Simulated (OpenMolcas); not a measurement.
# Rh⁴⁺ among point charges: CASSCF and CASPT2 levels and susceptibility, part 2 of 2

How does a field of 6 point charges split the states of Rh⁴⁺, and what χT follows?

OpenMolcas 26.06; ANO-RCC-VDZP, DKH2, active space 5 electrons in 5 orbitals (4d), orbitals: per spin and parity. Surroundings: 6 point charges of -1.5 e arranged as a tetragonal octahedron (D4h), 2.07 Å from the ion, with the axial distance 2.008 Å.

### Step 7. CASPT2: IPEA 0.25, imaginary shift 0.1 (closed shells correlated: 4s 4p)

Input file a.inp:

```
>>> COPY JOB001 $Project.JobIph
&CASPT2
Multistate=1 1
Frozen=8 6
IPEA=0.25
Imaginary=0.1
MaxIter=60
WThr=0.0 0.3 0.05
PrWF=0.5
NoMix
>>> COPY JOB002 $Project.JobIph
&CASPT2
Multistate=24 1 2 3 4 5 6 7 8 9 10 11 12 13 14 15 16 17 18 19 20 21 22
23 24
NoMult
Frozen=8 6
IPEA=0.25
Imaginary=0.1
MaxIter=60
WThr=0.0 0.3 0.05
PrWF=0.5
NoMix
>>> COPY JOB003 $Project.JobIph
&CASPT2
Multistate=75 1 2 3 4 5 6 7 8 9 10 11 12 13 14 15 16 17 18 19 20 21 22
23 24 25 26 27 28 29 30 31 32 33 34 35 36 37 38 39 40 41 42 43 44 45 46
47 48 49 50 51 52 53 54 55 56 57 58 59 60 61 62 63 64 65 66 67 68 69 70
71 72 73 74 75
NoMult
Frozen=8 6
IPEA=0.25
Imaginary=0.1
MaxIter=60
WThr=0.0 0.3 0.05
PrWF=0.5
NoMix
```

What it wrote:

```text
Orbital specifications:
      -----------------------

      Symmetry species                           1   2
                                                ag  au
      Frozen orbitals                            8   6
      Inactive orbitals                          1   3
      Active orbitals                            5   0
      Secondary orbitals                         7  13
      Deleted orbitals                           0   0
      Number of basis functions                 21  22
Type of calculation                        SS-CASPT2
      Fock operator                              state-specific
      IPEA shift                                 0.25
      Real shift                                 0.00
      Imaginary shift                            0.10
      The input orbitals will be transformed to quasi-canonical
Reference energy:       -4786.2624678415
      E2 (Non-variational):      -0.2346920948
      Shift correction:          -0.0000972022
      E2 (Variational):          -0.2347892971
      Total energy:           -4786.4972571386
      Residual norm:              0.0000000990
      Reference weight:           0.95568
      Contributions to the CASPT2 correlation energy
      Active & Virtual Only:         -0.0508811636
      One Inactive Excited:          -0.1196922175
      Two Inactive Excited:          -0.0641187137
::    CASPT2 Root  1     Total energy:  -4786.49725714
Orbital specifications:
      -----------------------

      Symmetry species                           1   2
                                                ag  au
      Frozen orbitals                            8   6
      Inactive orbitals                          1   3
      Active orbitals                            5   0
      Secondary orbitals                         7  13
      Deleted orbitals                           0   0
      Number of basis functions                 21  22
Type of calculation                        SS-CASPT2
      Fock operator                              state-specific
      IPEA shift                                 0.25
      Real shift                                 0.00
      Imaginary shift                            0.10
      The input orbitals will be transformed to quasi-canonical
Reference energy:       -4786.1361943972
      E2 (Non-variational):      -0.2433629344
      Shift correction:          -0.0001048235
      E2 (Variational):          -0.2434677579
      Total energy:           -4786.3796621551
      Residual norm:              0.0000000466
      Reference weight:           0.95399
      Contributions to the CASPT2 correlation energy
      Active & Virtual Only:         -0.0539781193
      One Inactive Excited:          -0.1226595599
      Two Inactive Excited:          -0.0667252552
Reference energy:       -4786.1361943972
      E2 (Non-variational):      -0.2433629402
      Shift correction:          -0.0001048236
      E2 (Variational):          -0.2434677638
      Total energy:           -4786.3796621610
      Residual norm:              0.0000000466
      Reference weight:           0.95399
      Contributions to the CASPT2 correlation energy
      Active & Virtual Only:         -0.0539781267
      One Inactive Excited:          -0.1226595605
      Two Inactive Excited:          -0.0667252531
::    CASPT2 Root  1     Total energy:  -4786.37966216
::    CASPT2 Root  2     Total energy:  -4786.37966216
::    CASPT2 Root  3     Total energy:  -4786.37779698
::    CASPT2 Root  4     Total energy:  -4786.37288717
::    CASPT2 Root  5     Total energy:  -4786.37109014
::    CASPT2 Root  6     Total energy:  -4786.37109014
::    CASPT2 Root  7     Total energy:  -4786.36878104
::    CASPT2 Root  8     Total energy:  -4786.36828110
::    CASPT2 Root  9     Total energy:  -4786.36771268
::    CASPT2 Root 10     Total energy:  -4786.34985458
::    CASPT2 Root 11     Total energy:  -4786.34800142
::    CASPT2 Root 12     Total energy:  -4786.34800142
::    CASPT2 Root 13     Total energy:  -4786.34416514
::    CASPT2 Root 14     Total energy:  -4786.34282071
::    CASPT2 Root 15     Total energy:  -4786.33736051
::    CASPT2 Root 16     Total energy:  -4786.33728405
::    CASPT2 Root 17     Total energy:  -4786.33728406
::    CASPT2 Root 18     Total energy:  -4786.28829829
::    CASPT2 Root 19     Total energy:  -4786.28830665
::    CASPT2 Root 20     Total energy:  -4786.28830665
::    CASPT2 Root 21     Total energy:  -4786.28557008
::    CASPT2 Root 22     Total energy:  -4786.28085187
::    CASPT2 Root 23     Total energy:  -4786.28085188
::    CASPT2 Root 24     Total energy:  -4786.27573669
Orbital specifications:
      -----------------------

      Symmetry species                           1   2
                                                ag  au
      Frozen orbitals                            8   6
      Inactive orbitals                          1   3
      Active orbitals                            5   0
      Secondary orbitals                         7  13
      Deleted orbitals                           0   0
      Number of basis functions                 21  22
Type of calculation                        SS-CASPT2
      Fock operator                              state-specific
      IPEA shift                                 0.25
      Real shift                                 0.00
      Imaginary shift                            0.10
      The input orbitals will be transformed to quasi-canonical
Reference energy:       -4786.0823150685
      E2 (Non-variational):      -0.2431374974
      Shift correction:          -0.0001014861
      E2 (Variational):          -0.2432389835
      Total energy:           -4786.3255540521
      Residual norm:              0.0000006118
      Reference weight:           0.95448
      Contributions to the CASPT2 correlation energy
      Active & Virtual Only:         -0.0512384256
      One Inactive Excited:          -0.1281044523
      Two Inactive Excited:          -0.0637946195
Reference energy:       -4786.0823150685
      E2 (Non-variational):      -0.2431374948
      Shift correction:          -0.0001014861
      E2 (Variational):          -0.2432389808
      Total energy:           -4786.3255540494
      Residual norm:              0.0000006118
      Reference weight:           0.95448
      Contributions to the CASPT2 correlation energy
      Active & Virtual Only:         -0.0512384247
      One Inactive Excited:          -0.1281044506
      Two Inactive Excited:          -0.0637946195
::    CASPT2 Root  1     Total energy:  -4786.32555405
::    CASPT2 Root  2     Total energy:  -4786.32555405
::    CASPT2 Root  3     Total energy:  -4786.32451363
::    CASPT2 Root  4     Total energy:  -4786.31929761
::    CASPT2 Root  5     Total energy:  -4786.31665118
::    CASPT2 Root  6     Total energy:  -4786.31665118
::    CASPT2 Root  7     Total energy:  -4786.31588072
::    CASPT2 Root  8     Total energy:  -4786.31544498
::    CASPT2 Root  9     Total energy:  -4786.31544498
::    CASPT2 Root 10     Total energy:  -4786.31526160
::    CASPT2 Root 11     Total energy:  -4786.31189652
::    CASPT2 Root 12     Total energy:  -4786.31154367
::    CASPT2 Root 13     Total energy:  -4786.30809516
::    CASPT2 Root 14     Total energy:  -4786.30296371
::    CASPT2 Root 15     Total energy:  -4786.30296371
::    CASPT2 Root 16     Total energy:  -4786.30256402
::    CASPT2 Root 17     Total energy:  -4786.29957880
::    CASPT2 Root 18     Total energy:  -4786.29927674
::    CASPT2 Root 19     Total energy:  -4786.29412837
::    CASPT2 Root 20     Total energy:  -4786.29126489
::    CASPT2 Root 21     Total energy:  -4786.29126489
::    CASPT2 Root 22     Total energy:  -4786.28486029
::    CASPT2 Root 23     Total energy:  -4786.28265691
::    CASPT2 Root 24     Total energy:  -4786.28265691
::    CASPT2 Root 25     Total energy:  -4786.27732145
::    CASPT2 Root 26     Total energy:  -4786.27582916
::    CASPT2 Root 27     Total energy:  -4786.27499224
::    CASPT2 Root 28     Total energy:  -4786.27268106
::    CASPT2 Root 29     Total energy:  -4786.27268105
::    CASPT2 Root 30     Total energy:  -4786.27249928
```

This run took 4.9 s in all on 1 thread, shared host.

SS-CASPT2: lowest energy less the reference's lowest, -0.2348 hartree; reference weights 0.945 to 0.956.

States without spin-orbit coupling:

```csv
state,degeneracy,E (cm-1),free-ion L (%)
6A1,1,0,S (100)
4E,2,25809,G (75)
4A2,1,26218,G (77)
4B2,1,27296,G (95)
4E,2,27690,G (98)
4B1,1,28197,G (100)
4A1,1,28307,G (100)
4A1,1,28432,G (100)
4B2,1,32351,D (91)
4E,2,32758,D (86)
4B1,1,33600,D (99)
4A1,1,33895,D (100)
4A2,1,35093,P (77)
4E,2,35110,P (70)
2E,2,37684,I (64)
2B2,1,37913,I (66)
2B1,1,39058,I (81)
2E,2,39638,I (84)
2A2,1,39808,I (86)
2E,2,39903,I (85)
2B2,1,39943,I (87)
2A1,1,40682,I (94)
2B1,1,40759,I (95)
2A1,1,41516,I (100)
```

With spin-orbit coupling:

```json
{"E (cm-1)": "0", "Degeneracy": "2", "Label": "E3/2", "2S+1": "6", "g": "0.25 0.25 9.97"}
{"E (cm-1)": "3", "Degeneracy": "2", "Label": "E3/2", "2S+1": "6", "g": "0.25 0.25 5.98"}
{"E (cm-1)": "6", "Degeneracy": "2", "Label": "E1/2", "2S+1": "6", "g": "2.00 5.99 5.99"}
{"E (cm-1)": "25150", "Degeneracy": "2", "Label": "E3/2", "2S+1": "4", "g": "1.63 2.64 2.64"}
{"E (cm-1)": "25440", "Degeneracy": "2", "Label": "E3/2", "2S+1": "4", "g": "3.06 3.06 4.82"}
{"E (cm-1)": "25680", "Degeneracy": "2", "Label": "E1/2", "2S+1": "4", "g": "0.10 1.30 1.30"}
{"E (cm-1)": "25880", "Degeneracy": "2", "Label": "E1/2", "2S+1": "4", "g": "2.33 2.33 3.77"}
{"E (cm-1)": "25940", "Degeneracy": "2", "Label": "E3/2", "2S+1": "4", "g": "0.17 0.17 3.97"}
{"E (cm-1)": "26240", "Degeneracy": "2", "Label": "E1/2", "2S+1": "4", "g": "2.02 3.02 3.02"}
{"E (cm-1)": "26870", "Degeneracy": "2", "Label": "E3/2", "2S+1": "4", "g": "1.89 2.05 2.05"}
{"E (cm-1)": "27140", "Degeneracy": "2", "Label": "E1/2", "2S+1": "4", "g": "0.04 0.04 6.98"}
{"E (cm-1)": "27460", "Degeneracy": "2", "Label": "E3/2", "2S+1": "4", "g": "1.61 3.53 3.53"}
{"E (cm-1)": "27820", "Degeneracy": "2", "Label": "E1/2", "2S+1": "4", "g": "2.22 2.22 7.04"}
{"E (cm-1)": "27860", "Degeneracy": "2", "Label": "E3/2", "2S+1": "4", "g": "3.19 5.14 5.14"}
{"E (cm-1)": "27900", "Degeneracy": "2", "Label": "E1/2", "2S+1": "4", "g": "1.71 1.71 9.49"}
{"E (cm-1)": "28110", "Degeneracy": "2", "Label": "E3/2", "2S+1": "4", "g": "0.31 3.63 3.63"}
{"E (cm-1)": "28150", "Degeneracy": "2", "Label": "E1/2", "2S+1": "4", "g": "1.07 2.52 2.52"}
{"E (cm-1)": "28190", "Degeneracy": "2", "Label": "E3/2", "2S+1": "4", "g": "0.32 0.32 6.28"}
{"E (cm-1)": "28350", "Degeneracy": "2", "Label": "E1/2", "2S+1": "4", "g": "0.23 1.42 1.42"}
{"E (cm-1)": "28460", "Degeneracy": "2", "Label": "E1/2", "2S+1": "4", "g": "1.63 3.50 3.50"}
{"E (cm-1)": "28480", "Degeneracy": "2", "Label": "E3/2", "2S+1": "4", "g": "0.02 0.02 5.17"}
{"E (cm-1)": "30830", "Degeneracy": "2", "Label": "E3/2", "2S+1": "4", "g": "2.88 2.88 4.61"}
{"E (cm-1)": "31680", "Degeneracy": "2", "Label": "E1/2", "2S+1": "4", "g": "2.01 3.40 3.40"}
{"E (cm-1)": "31790", "Degeneracy": "2", "Label": "E3/2", "2S+1": "4", "g": "0.37 2.54 2.54"}
```

Powder χT (cm³ K/mol): 3.95 at 2 K, 4.26 at 5 K, 4.34 at 10 K, 4.36 at 20 K, 4.36 at 50 K, 4.36 at 100 K, 4.36 at 150 K, 4.36 at 200 K, 4.36 at 250 K, 4.36 at 300 K.

### Step 8. The methods side by side

A. CASSCF
B. SS-CASPT2, IPEA 0.25, imaginary shift 0.1 (closed shells correlated: 4s 4p)

```csv
method,ground state,first gap with spin-orbit (cm-1),χT at 300 K
A,6A1,1.3,4.37
B,6A1,3.4,4.36
```

### Step 9. Results

The summary covers parts 1 to 2.

```
                 quantity                                                                        value
                   method  SS-CASPT2, IPEA 0.25, imaginary shift 0.1 (closed shells correlated: 4s 4p)
   spin-free ground state                                              6A1, 1-fold in its orbital part
             lowest level                                            2-fold E3/2, g = 0.25, 0.25, 9.97
               next level                                                                     3.4 cm⁻¹
              χT at 300 K                                                               4.36 cm³ K/mol
effective moment at 300 K                                                                      5.91 μB
```

Cost by method:

```csv
method,time of its own steps,time with the reference
A. CASSCF,22 s,22 s
"B. SS-CASPT2, IPEA 0.25, imaginary shift 0.1, +4s 4p",4.9 s,27 s
```

Times are of one thread on a shared host.

The spin-free ground state (6A1) comes to 100 % from free-ion S terms and keeps the highest spin of the shell. χT at 300 K is 4.36, against 4.39 cm³ K/mol for the spin alone, as a half-filled shell (L = 0) has no orbital moment. An active space of the d shell alone favours high spin; real ions in strong fields can be low spin. The field of point charges can differ much from that of real complexes. With metal d orbitals alone active, the gaps between spin states are rough; where two lie within a few thousand cm-1, their order is open. This is an electrostatic model: the charges have no orbitals.
